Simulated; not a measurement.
**Molecular dynamics of Te2Os**

Input file:

```yaml
accuracy: low
crystal:
  lattice:
    - [6.663306, 0.0, 0.0]
    - [0.0, 6.663306, 0.0]
    - [0.0, 0.0, 6.663306]
  atoms:
    - { symbol: Te, position: [0.384, 0.384, 0.384] }
    - { symbol: Te, position: [0.116, 0.616, 0.884] }
    - { symbol: Te, position: [0.884, 0.116, 0.616] }
    - { symbol: Te, position: [0.616, 0.884, 0.116] }
    - { symbol: Te, position: [0.616, 0.616, 0.616] }
    - { symbol: Te, position: [0.884, 0.384, 0.116] }
    - { symbol: Te, position: [0.116, 0.884, 0.384] }
    - { symbol: Te, position: [0.384, 0.116, 0.884] }
    - { symbol: Os, position: [0.0, 0.0, 0.0] }
    - { symbol: Os, position: [0.5, 0.0, 0.5] }
    - { symbol: Os, position: [0.5, 0.5, 0.0] }
    - { symbol: Os, position: [0.0, 0.5, 0.5] }
basis:
  ecutwfc: 420.0
kpoints:
  mp_grid: { grid: [2, 2, 2] }
hamiltonian:
  xc: pbe
scf:
  occupations: { method: fermi_dirac, width: 0.36 }
  lower_state_search: "off"
md:
  timestep: 3
  n_steps: 600
  ensemble: nvt_langevin
  temperature: 300.0
  initial_velocities: maxwell_boltzmann
  seed: 773071
  friction: 0.02
  temperature_schedule: [{ n_steps: 600, end_temperature: 4200.0 }]
```

Run as:

```bash
$ dft run input.yaml --threads 2 --pin off --max-ram 5120MiB --backend cpu --events-out ev --progress --plain --runs-dir out
```

It starts from an unrelaxed structure (largest force component 1.37 eV/Å).

Output, in part (step lines):

```
md step     0: t =     0.00 fs  T =   275.0 K (target 300.0 K)  F+E_penalty+E_count = -101377.25509948 eV  E_kin = 0.426558 eV  (8 SCF iters)
md step     1: t =     3.00 fs  T =   315.1 K (target 303.2 K)  F+E_penalty+E_count = -101377.25463884 eV  E_kin = 0.488835 eV  (7 SCF iters)
md step     2: t =     6.00 fs  T =   338.2 K (target 309.8 K)  F+E_penalty+E_count = -101377.27321425 eV  E_kin = 0.524625 eV  (7 SCF iters)
md step     3: t =     9.00 fs  T =   371.8 K (target 316.2 K)  F+E_penalty+E_count = -101377.30403423 eV  E_kin = 0.576696 eV  (7 SCF iters)
md step     4: t =    12.00 fs  T =   367.1 K (target 322.8 K)  F+E_penalty+E_count = -101377.35025864 eV  E_kin = 0.569443 eV  (7 SCF iters)
md step     5: t =    15.00 fs  T =   351.0 K (target 329.2 K)  F+E_penalty+E_count = -101377.41127646 eV  E_kin = 0.544449 eV  (5 SCF iters)
md step     6: t =    18.00 fs  T =   330.3 K (target 335.8 K)  F+E_penalty+E_count = -101377.48579511 eV  E_kin = 0.512262 eV  (6 SCF iters)
md step     7: t =    21.00 fs  T =   400.2 K (target 342.2 K)  F+E_penalty+E_count = -101377.56954731 eV  E_kin = 0.620804 eV  (6 SCF iters)
[... lines left out ...]
md step   599: t =  1797.00 fs  T =  4014.9 K (target 4190.2 K)  F+E_penalty+E_count = -101371.28184856 eV  E_kin = 6.227650 eV  (7 SCF iters)
md step   600: t =  1800.00 fs  T =  3631.6 K (target 4196.8 K)  F+E_penalty+E_count = -101371.21647799 eV  E_kin = 5.633119 eV  (8 SCF iters)
```

The steps, from the saved trajectory:

| time (fs) | T (K) | potential energy less start (eV) |
| --- | --- | --- |
| 0 | 275 | 0.000 |
| 60 | 623 | -0.949 |
| 120 | 503 | -0.586 |
| 180 | 625 | -0.345 |
| 240 | 538 | -0.422 |
| 300 | 1142 | -0.270 |
| 360 | 1243 | -0.165 |
| 420 | 1326 | 0.157 |
| 480 | 612 | 1.624 |
| 540 | 2233 | 0.733 |
| 600 | 1639 | 1.535 |
| 660 | 1362 | 1.688 |
| 720 | 2741 | 0.773 |
| 780 | 2873 | 2.137 |
| 840 | 2895 | 1.082 |
| 900 | 1452 | 1.007 |
| 960 | 2360 | 0.542 |
| 1020 | 2221 | 1.158 |
| 1080 | 2979 | 1.899 |
| 1140 | 2643 | 2.609 |
| 1200 | 3744 | 2.275 |
| 1260 | 2486 | 4.315 |
| 1320 | 2421 | 3.637 |
| 1380 | 4322 | 2.599 |
| 1440 | 2815 | 4.035 |
| 1500 | 5935 | 3.932 |
| 1560 | 4552 | 6.019 |
| 1620 | 3080 | 8.258 |
| 1680 | 3491 | 6.680 |
| 1740 | 2130 | 6.666 |
| 1800 | 3632 | 6.039 |

All steps were run. The schedule's set-point averaged 3225 K over the second half and the system 3270 K. A run of 1.8 ps of so small a system gives no equilibrium averages. Limits of this set-up: coarse k mesh, low accuracy level.

Mean squared displacements from the first frame to the last, about the centre of mass: Te 0.82 Å², Os 1.06 Å².

Last frame:

```xyz
12
Lattice="6.6633 0.0000 0.0000 0.0000 6.6633 0.0000 0.0000 0.0000 6.6633" Properties=species:S:1:pos:R:3
Te 2.575 1.748 1.369
Te 0.531 4.536 3.876
Te 5.346 0.547 3.831
Te 4.123 5.792 -0.396
Te 3.987 4.014 3.581
Te 5.642 3.113 -0.068
Te 1.163 5.133 0.743
Te 1.888 1.433 4.320
Os -0.200 0.601 0.887
Os 3.644 -0.231 2.337
Os 3.068 3.544 -0.509
Os -0.379 2.697 2.480
```

Time of the run: 35 min on 2 threads of Intel(R) Xeon(R) 6975P-C (Granite Rapids), on a shared host, peak memory 1.1 GiB.
